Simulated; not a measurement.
# Ti2C: a listed cell, distorted in several ways

A set of self-consistent runs on Ti2C under moves of single atoms, further strains and shifts, distortions that keep the symmetry, to map its energy surface near the listed cell.

Program: an electronic-structure code. Level of theory: DFT PBE, scalar-relativistic, plane waves, PAW. These are calculated values, not measurements.

## (1) The starting structure

It takes space group R-3m (No. 166, trigonal). The conventional cell has a = 3.081 Å, b = 3.081 Å, c = 14.441 Å, α = 90.00°, β = 90.00°, γ = 120.00°. Ti (site symmetry 3m) is surrounded by 3 C at 2.11 Å. Around C (site symmetry -3m) lie 6 Ti at 2.11 Å.

Structure file:

```cif
data_structure
_symmetry_space_group_name_H-M 'P 1'
_symmetry_Int_Tables_number 1
_cell_length_a 5.1320
_cell_length_b 5.1320
_cell_length_c 5.1320
_cell_angle_alpha 34.941
_cell_angle_beta 34.941
_cell_angle_gamma 34.941
_cell_volume 39.58
loop_
_atom_site_label
_atom_site_type_symbol
_atom_site_fract_x
_atom_site_fract_y
_atom_site_fract_z
_atom_site_occupancy
Ti1 Ti 0.24550 0.24550 0.24550 1
Ti2 Ti 0.75450 0.75450 0.75450 1
C1 C 0.50000 0.50000 0.50000 1
```

The structure comes from the Materials Project (structure only).

## (2) One atom moved

Against the listed cell: atom 1 (Ti) moved by 0.09 Å.

input.yaml reads:

```yaml
crystal:
  lattice:
    - [1.540698181, 0.8895225095, 4.8137698526]
    - [-1.540698181, 0.8895225095, 4.8137698526]
    - [0.0, -1.779045019, 4.8137698526]
  atoms:
    - { symbol: Ti, position: [0.2623608097, 0.2623608097, 0.2117718706] }
    - { symbol: Ti, position: [0.75450217, 0.75450217, 0.75450217] }
    - { symbol: C, position: [0.5, 0.5, 0.5] }
basis:
  ecutwfc: 420
kpoints:
  mp_grid: { grid: [15, 15, 15] }
hamiltonian:
  xc: pbe
scf:
  occupations: { method: gaussian, width: 0.1 }
output:
  forces: true
  stress: true
  eigenvalues: true
  populations: true
```

The log of the run (excerpt; [...] marks lines left out):

```text
Warning: RAYON_NUM_THREADS=1 ignored (pool sized by the plan → 1); use --threads N
[...]
Pseudopotentials: kind: paw
Pseudopotential: Ti, paw, valence charge 12, recommended cutoff 420 eV (normal), Ti.paw
Pseudopotential: C, paw, valence charge 4, recommended cutoff 420 eV (normal), C.paw
Functional definition: PBE
[...]
Crystal: 3 atoms, lattice volume = 39.583 Å³
Basis set: ecut = 420 eV, 785 PW (Γ), FFT grids on a1−a3, a2−a3, a3, exchange–correlation on 48×48×72 points (8 copies of the dense FFT grid, shifted against one another)
Bands: 18, of which v1, the nominal top of the filled ones, is band 14 counted from 1 (13 counted from 0)
Symmetry: 2 space group operations
Space group: Cm (ITA 8), of the structure as read, at distance tolerance 3.4e-5 Å
k-points: 904 of 3375 (time reversal used)
[...]
SCF iter   1: F=—  HF=-5252.201725 eV  |F-HF|=—  |Δ(HF+E_count)|=         —  Δρ=7.44e-3  dr2=2.95e-2  ethr=1.77e-3  ⟨swp⟩=4.2  Hψ=67331  notcnv=0
[...]
SCF iter   7: F=-5252.194138 eV  HF=-5252.194138 eV  |F-HF|=3.89e-9  |Δ(HF+E_count)|=   2.48e-8  Δρ=6.44e-6  dr2=1.53e-8  ethr=3.57e-10  ⟨swp⟩=4.2  Hψ=50671  notcnv=0
[...]
SCF converged after 7 iterations
Free energy (F): -5252.194138 eV
[...]
E sigma→0 (E₀):  -5252.188976 eV
Entropy (-TS):   -0.010326 eV (-3.442 meV/atom)
Fermi energy:    13.300442 eV
[...]
--- Forces (eV/Å), atoms counted from 1 ---
  atom   1  Ti    -0.00000000    -0.96030709     0.09447725
  atom   2  Ti     0.00000000     0.19942388    -0.02894750
  atom   3  C      0.00000000     0.76087840    -0.06552997
[...]
--- Stress (GPa, compression-positive) ---
       -0.779619       0.000000       0.000000
        0.000000       2.311950      -4.179805
        0.000000      -4.179804       1.416396
  P = ⅓ Tr σ = 0.9829 GPa (9.829 kbar)
--- Band table (eV; the first three rows and the last of 904) ---
  k-point 0: bands = ["-43.4257", "-43.3238", "-20.0115", "-19.5095", "-19.4786", "-19.4487", "-19.4221", "-19.4099", "1.9106", "8.4508", "10.6878", "10.7852", "11.2450", "13.7890", "13.7905", "14.2949", "15.1866", "15.2278"]
[...]
--- Löwdin populations: 3 sites ---
  site symbol       q [e]
     0     Ti     11.4591
     1     Ti     11.4574
     2      C      4.8706
  spilling = 0.007601 (of n_electrons = 28.000000)
```

Wall time 50 s (1 thread of an x86-64 CPU, shared host); peak memory 0.95 GiB.

Per atom:

| atom | Löwdin electrons |
| --- | --- |
| Ti1 | 11.46 |
| Ti2 | 11.46 |
| C3 | 4.87 |

The Löwdin counts miss 0.21 of the 28 electrons, which the atomic orbitals do not span, so they are no charges.

## (3) A distortion that keeps the symmetry

Against the listed cell: strain xx, yy, zz, yz, xz, xy = -1.4, -1.4, -4.4, +0.0, +0.0, +0.0 %; atoms moved by 0.25 Å root mean square, at most 0.31 Å.

input.yaml reads:

```yaml
crystal:
  lattice:
    - [1.5194365461, 0.8772470989, 4.6029267331]
    - [-1.5194365461, 0.8772470989, 4.6029267331]
    - [0.0, -1.7544941977, 4.6029267331]
  atoms:
    - { symbol: Ti, position: [0.2242957211, 0.2242957211, 0.2242957211] }
    - { symbol: Ti, position: [0.7757042789, 0.7757042789, 0.7757042789] }
    - { symbol: C, position: [0.5, 0.5, 0.5] }
basis:
  ecutwfc: 420
kpoints:
  mp_grid: { grid: [15, 15, 15] }
hamiltonian:
  xc: pbe
scf:
  occupations: { method: gaussian, width: 0.1 }
output:
  forces: true
  stress: true
  eigenvalues: true
  populations: true
```

The log of the run (excerpt; [...] marks lines left out):

```text
Warning: RAYON_NUM_THREADS=1 ignored (pool sized by the plan → 1); use --threads N
[...]
[... 4 set-up lines as earlier in the session ...]
[...]
Crystal: 3 atoms, lattice volume = 36.812 Å³
Basis set: ecut = 420 eV, 711 PW (Γ), FFT grids on a1−a3, a2−a3, a3, exchange–correlation on 48×48×72 points (8 copies of the dense FFT grid, shifted against one another)
Bands: 18, of which v1, the nominal top of the filled ones, is band 14 counted from 1 (13 counted from 0)
Symmetry: 12 space group operations
Space group: R-3m (ITA 166), of the structure as read, at distance tolerance 3.3e-5 Å
k-points: 344 of 3375
[...]
SCF converged after 7 iterations
Free energy (F): -5248.715497 eV
[...]
E sigma→0 (E₀):  -5248.706252 eV
Entropy (-TS):   -0.018489 eV (-6.163 meV/atom)
Fermi energy:    14.013152 eV
[...]
--- Forces (eV/Å), atoms counted from 1 ---
  atom   1  Ti     0.00000000     0.00000000    10.58406878
  atom   2  Ti     0.00000000    -0.00000000   -10.58406878
  atom   3  C     -0.00000000     0.00000000     0.00000000
[...]
--- Stress (GPa, compression-positive) ---
       72.750048       0.000000      -0.000000
        0.000000      72.750048      -0.000000
        0.000000      -0.000000      66.258608
  P = ⅓ Tr σ = 70.5862 GPa (705.862 kbar)
--- Band table (eV; the first three rows and the last of 344) ---
  k-point 0: bands = ["-42.1214", "-41.5020", "-18.8758", "-18.2730", "-18.2730", "-17.7620", "-17.7620", "-17.6006", "2.8353", "8.4870", "9.4396", "9.4396", "12.4428", "13.7821", "13.7821", "17.3625", "17.3625", "18.4209"]
[...]
--- Löwdin populations: 3 sites ---
  site symbol       q [e]
     0     Ti     11.5111
     1     Ti     11.5111
     2      C      4.8002
  spilling = 0.006343 (of n_electrons = 28.000000)
```

Run time: 11 s. Hardware: 1 thread of an x86-64 CPU, shared host; peak memory 0.51 GiB.

Site by site:

| atom | Löwdin electrons |
| --- | --- |
| Ti1 | 11.51 |
| Ti2 | 11.51 |
| C3 | 4.80 |

The Löwdin counts miss 0.18 of the 28 electrons, which the atomic orbitals do not span, so they are no charges.

## (4) A change within the space group

The change: strain xx, yy, zz, yz, xz, xy = -6.7, -6.7, +2.3, +0.0, +0.0, +0.0 %; atoms moved by 0.03 Å root mean square, at most 0.04 Å.

input.yaml reads:

```yaml
crystal:
  lattice:
    - [1.4375022168, 0.8299422918, 4.9245828346]
    - [-1.4375022168, 0.8299422918, 4.9245828346]
    - [0.0, -1.6598845836, 4.9245828346]
  atoms:
    - { symbol: Ti, position: [0.2429535769, 0.2429535769, 0.2429535769] }
    - { symbol: Ti, position: [0.7570464231, 0.7570464231, 0.7570464231] }
    - { symbol: C, position: [0.5, 0.5, 0.5] }
basis:
  ecutwfc: 420
kpoints:
  mp_grid: { grid: [15, 15, 15] }
hamiltonian:
  xc: pbe
scf:
  occupations: { method: gaussian, width: 0.1 }
output:
  forces: true
  stress: true
  eigenvalues: true
```

The log of the run (excerpt; [...] marks lines left out):

```text
Warning: RAYON_NUM_THREADS=1 ignored (pool sized by the plan → 1); use --threads N
[...]
[... 4 set-up lines as earlier in the session ...]
[...]
Crystal: 3 atoms, lattice volume = 35.251 Å³
Basis set: ecut = 420 eV, 683 PW (Γ), FFT grids on a1−a3, a2−a3, a3, exchange–correlation on 40×40×72 points (8 copies of the dense FFT grid, shifted against one another)
Bands: 18, of which v1, the nominal top of the filled ones, is band 14 counted from 1 (13 counted from 0)
[... 2 set-up lines as earlier in the session ...]
k-points: 344 of 3375
[...]
SCF iter   1: F=—  HF=-5251.618702 eV  |F-HF|=—  |Δ(HF+E_count)|=         —  Δρ=7.52e-3  dr2=2.93e-2  ethr=1.77e-3  ⟨swp⟩=4.4  Hψ=24998  notcnv=0
[...]
SCF iter   7: F=-5251.612333 eV  HF=-5251.612333 eV  |F-HF|=1.07e-8  |Δ(HF+E_count)|=   1.65e-8  Δρ=6.64e-6  dr2=1.75e-8  ethr=3.57e-10  ⟨swp⟩=4.2  Hψ=19135  notcnv=0
[...]
SCF converged after 7 iterations
Free energy (F): -5251.612333 eV
[...]
E sigma→0 (E₀):  -5251.608505 eV
Entropy (-TS):   -0.007657 eV (-2.552 meV/atom)
Fermi energy:    15.196767 eV
[...]
--- Forces (eV/Å), atoms counted from 1 ---
  atom   1  Ti    -0.00000000    -0.00000000     2.07849452
  atom   2  Ti     0.00000000     0.00000000    -2.07849452
  atom   3  C     -0.00000000     0.00000000     0.00000000
[...]
--- Stress (GPa, compression-positive) ---
       40.591395       0.000000       0.000000
        0.000000      40.591395      -0.000000
        0.000000      -0.000000      19.676936
  P = ⅓ Tr σ = 33.6199 GPa (336.199 kbar)
--- Band table (eV; the first three rows and the last of 344) ---
  k-point 0: bands = ["-41.2403", "-41.1025", "-17.9778", "-17.2161", "-17.1668", "-17.1668", "-17.0927", "-17.0927", "3.4204", "9.7025", "12.5342", "12.5342", "12.8292", "15.7031", "15.9847", "15.9847", "17.3899", "17.3899"]
[...]
```

It took 8.3 s on 1 thread of an x86-64 CPU, shared host; peak memory 0.52 GiB.

## (5) A distortion of lower symmetry

The change: strain xx, yy, zz, yz, xz, xy = +6.7, +2.7, -1.3, +0.7, -0.3, -0.6 %; atoms moved by 0.03 Å root mean square, at most 0.04 Å.

input.yaml reads:

```yaml
crystal:
  lattice:
    - [1.6260068574, 0.9364618542, 4.7547255842]
    - [-1.6627058518, 0.9563368608, 4.7627988427]
    - [-0.0011372366, -1.7948866362, 4.7406693256]
  atoms:
    - { symbol: Ti, position: [0.2580515904, 0.2453258308, 0.235785183] }
    - { symbol: Ti, position: [0.7419484096, 0.7546741692, 0.764214817] }
    - { symbol: C, position: [0.5, 0.5, 0.5] }
basis:
  ecutwfc: 420
kpoints:
  mp_grid: { grid: [14, 14, 14] }
hamiltonian:
  xc: pbe
scf:
  occupations: { method: gaussian, width: 0.1 }
output:
  forces: true
  stress: true
  eigenvalues: true
  populations: true
```

The log of the run (excerpt; [...] marks lines left out):

```text
Warning: RAYON_NUM_THREADS=1 ignored (pool sized by the plan → 1); use --threads N
[...]
[... 4 set-up lines as earlier in the session ...]
[...]
Crystal: 3 atoms, lattice volume = 42.843 Å³
Basis set: ecut = 420 eV, 849 PW (Γ), FFT grids on a1−a3, a2−a3, a3, exchange–correlation on 48×48×72 points (8 copies of the dense FFT grid, shifted against one another)
Bands: 18, of which v1, the nominal top of the filled ones, is band 14 counted from 1 (13 counted from 0)
[... 1 set-up line as earlier in the session ...]
Space group: P-1 (ITA 2), of the structure as read, at distance tolerance 3.5e-5 Å
k-points: 1376 of 2744
[...]
SCF converged after 7 iterations
Free energy (F): -5251.988983 eV
[...]
E sigma→0 (E₀):  -5251.983666 eV
Entropy (-TS):   -0.010633 eV (-3.544 meV/atom)
Fermi energy:    12.088365 eV
[...]
--- Forces (eV/Å), atoms counted from 1 ---
  atom   1  Ti    -0.14088142    -0.50650772    -0.63340053
  atom   2  Ti     0.14088142     0.50650772     0.63340053
  atom   3  C      0.00000000     0.00000000     0.00000000
[...]
--- Stress (GPa, compression-positive) ---
      -19.954373       0.831791      -0.954935
        0.831791     -11.797287      -2.976955
       -0.954935      -2.976953      -5.306815
  P = ⅓ Tr σ = -12.3528 GPa (-123.528 kbar)
--- Band table (eV; the first three rows and the last of 1376) ---
  k-point 0: bands = ["-44.8101", "-44.7257", "-21.3101", "-20.9580", "-20.9070", "-20.8717", "-20.8504", "-20.8354", "1.0101", "7.6684", "9.4794", "9.6712", "10.2614", "12.2496", "12.4975", "13.3410", "13.8030", "14.0060"]
[...]
--- Löwdin populations: 3 sites ---
  site symbol       q [e]
     0     Ti     11.4275
     1     Ti     11.4275
     2      C      4.9164
  spilling = 0.008164 (of n_electrons = 28.000000)
```

It took 42 s on 1 thread of an x86-64 CPU, shared host; peak memory 1.1 GiB.

Site by site:

| atom | Löwdin electrons |
| --- | --- |
| Ti1 | 11.43 |
| Ti2 | 11.43 |
| C3 | 4.92 |

The Löwdin counts miss 0.23 of the 28 electrons, which the atomic orbitals do not span, so they are no charges.

Sizes of the forces (eV/Å): Ti1 0.82, Ti2 0.82, C3 0.00.

## (6) A change within a subgroup

Against the listed cell: strain xx, yy, zz, yz, xz, xy = +2.4, +5.1, +5.7, -0.7, +0.0, +0.0 %; atoms moved by 0.25 Å root mean square, at most 0.32 Å.

input.yaml reads:

```yaml
crystal:
  lattice:
    - [1.5782295887, 0.8993866147, 5.0827223387]
    - [-1.5782295887, 0.8993866147, 5.0827223387]
    - [0.0, -1.9065053988, 5.1026298525]
  atoms:
    - { symbol: Ti, position: [0.2293083097, 0.2293083097, 0.2784778457] }
    - { symbol: Ti, position: [0.8052024117, 0.8052024117, 0.7083372268] }
    - { symbol: C, position: [0.4654892786, 0.4654892786, 0.5131849275] }
basis:
  ecutwfc: 420
kpoints:
  mp_grid: { grid: [14, 14, 14] }
hamiltonian:
  xc: pbe
scf:
  occupations: { method: gaussian, width: 0.1 }
output:
  forces: true
  stress: true
  eigenvalues: true
```

The log of the run (excerpt; [...] marks lines left out):

```text
Warning: RAYON_NUM_THREADS=1 ignored (pool sized by the plan → 1); use --threads N
[...]
[... 4 set-up lines as earlier in the session ...]
[...]
Crystal: 3 atoms, lattice volume = 45.073 Å³
Basis set: ecut = 420 eV, 875 PW (Γ), FFT grids on a1−a2, a1−a3, a1, exchange–correlation on 48×48×80 points (8 copies of the dense FFT grid, shifted against one another)
Bands: 18, of which v1, the nominal top of the filled ones, is band 14 counted from 1 (13 counted from 0)
[... 1 set-up line as earlier in the session ...]
Space group: Cm (ITA 8), of the structure as read, at distance tolerance 3.6e-5 Å
k-points: 744 of 2744 (time reversal used)
[...]
SCF iter   7: F=-5250.323142 eV  HF=-5250.323142 eV  |F-HF|=1.85e-8  |Δ(HF+E_count)|=   2.06e-8  Δρ=7.14e-6  dr2=3.05e-8  ethr=3.57e-10  ⟨swp⟩=5.0  Hψ=53443  notcnv=0
[...]
SCF converged after 7 iterations
Free energy (F): -5250.323142 eV
[...]
E sigma→0 (E₀):  -5250.319213 eV
Entropy (-TS):   -0.007860 eV (-2.620 meV/atom)
Fermi energy:    11.351623 eV
[...]
--- Forces (eV/Å), atoms counted from 1 ---
  atom   1  Ti     0.00000000     0.67594216     0.08906946
  atom   2  Ti     0.00000000    -4.40250855    -4.92147773
  atom   3  C      0.00000000     3.72657601     4.83250660
[...]
--- Stress (GPa, compression-positive) ---
       22.736244       0.000000       0.000000
        0.000000      -5.569281      12.485835
        0.000000      12.485835      -0.629000
  P = ⅓ Tr σ = 5.5127 GPa (55.127 kbar)
--- Band table (eV; the first three rows and the last of 744) ---
  k-point 0: bands = ["-45.7840", "-45.1486", "-22.2135", "-21.9038", "-21.8252", "-21.4445", "-21.4021", "-21.3549", "0.1590", "6.6294", "8.0582", "8.0714", "9.3305", "11.4776", "11.7460", "12.1670", "12.6601", "13.1138"]
[...]
```

It took 33 s on 1 thread of an x86-64 CPU, shared host; peak memory 0.91 GiB.

## (7) A distortion that keeps the symmetry

The change: strain xx, yy, zz, yz, xz, xy = -0.3, -0.3, -6.3, +0.0, +0.0, +0.0 %; atoms moved by 0.03 Å root mean square, at most 0.04 Å.

input.yaml reads:

```yaml
crystal:
  lattice:
    - [1.5360144585, 0.8868183611, 4.5103098011]
    - [-1.5360144585, 0.8868183611, 4.5103098011]
    - [0.0, -1.7736367221, 4.5103098011]
  atoms:
    - { symbol: Ti, position: [0.2429535769, 0.2429535769, 0.2429535769] }
    - { symbol: Ti, position: [0.7570464231, 0.7570464231, 0.7570464231] }
    - { symbol: C, position: [0.5, 0.5, 0.5] }
basis:
  ecutwfc: 420
kpoints:
  mp_grid: { grid: [15, 15, 15] }
hamiltonian:
  xc: pbe
scf:
  occupations: { method: gaussian, width: 0.1 }
output:
  forces: true
  stress: true
  eigenvalues: true
```

The log of the run (excerpt; [...] marks lines left out):

```text
Warning: RAYON_NUM_THREADS=1 ignored (pool sized by the plan → 1); use --threads N
[...]
[... 4 set-up lines as earlier in the session ...]
[...]
Crystal: 3 atoms, lattice volume = 36.863 Å³
Basis set: ecut = 420 eV, 711 PW (Γ), FFT grids on a1−a3, a2−a3, a3, exchange–correlation on 48×48×72 points (8 copies of the dense FFT grid, shifted against one another)
Bands: 18, of which v1, the nominal top of the filled ones, is band 14 counted from 1 (13 counted from 0)
[... 2 set-up lines as earlier in the session ...]
k-points: 344 of 3375
[...]
SCF converged after 6 iterations
Free energy (F): -5251.930597 eV
[...]
E sigma→0 (E₀):  -5251.926139 eV
Entropy (-TS):   -0.008915 eV (-2.972 meV/atom)
Fermi energy:    14.341803 eV
[...]
--- Forces (eV/Å), atoms counted from 1 ---
  atom   1  Ti    -0.00000000     0.00000000     2.12855579
  atom   2  Ti     0.00000000    -0.00000000    -2.12855579
  atom   3  C     -0.00000000     0.00000000    -0.00000000
[...]
--- Stress (GPa, compression-positive) ---
       14.663967       0.000000       0.000000
        0.000000      14.663967       0.000000
        0.000000       0.000000      29.321625
  P = ⅓ Tr σ = 19.5499 GPa (195.499 kbar)
--- Band table (eV; the first three rows and the last of 344) ---
  k-point 0: bands = ["-42.1329", "-41.9492", "-18.8382", "-18.2157", "-18.2157", "-18.0739", "-18.0739", "-18.0263", "2.8932", "9.2789", "11.1824", "11.1824", "12.7975", "14.5948", "14.5948", "16.1193", "16.6584", "16.6584"]
[...]
```

Run time: 11 s. Hardware: 1 thread of an x86-64 CPU, shared host; peak memory 0.53 GiB.

## (8) Results

| step | case | energy (meV/atom) | pressure (GPa) | largest force (eV/Å) | gap on the mesh (eV) |
| --- | --- | --- | --- | --- | --- |
| 2 | one atom moved | +0.0 | 1.0 | 0.96 | 0.00 |
| 3 | a distortion that keeps the symmetry | +1160.9 | 70.6 | 10.58 | 0.00 |
| 4 | a change within the space group | +193.5 | 33.6 | 2.08 | 0.00 |
| 5 | a distortion of lower symmetry | +68.4* | -12.4 | 0.82 | 0.00 |
| 6 | a change within a subgroup | +623.3* | 5.5 | 6.60 | 0.00 |
| 7 | a distortion that keeps the symmetry | +87.6 | 19.5 | 2.13 | 0.00 |

Energies are counted from step 2, with the smearing taken to zero; a star marks another k mesh, which can shift energies by itself, so starred rows don't rank against the others. A gap of 0.00 means none on the mesh at this level.

What this shows: Among the distorted cells of the listed formula and level the largest force, 10.58 eV/Å, comes in step 3, shared by 2 atoms. The distorted cells of the listed formula and level show no gap on the mesh.
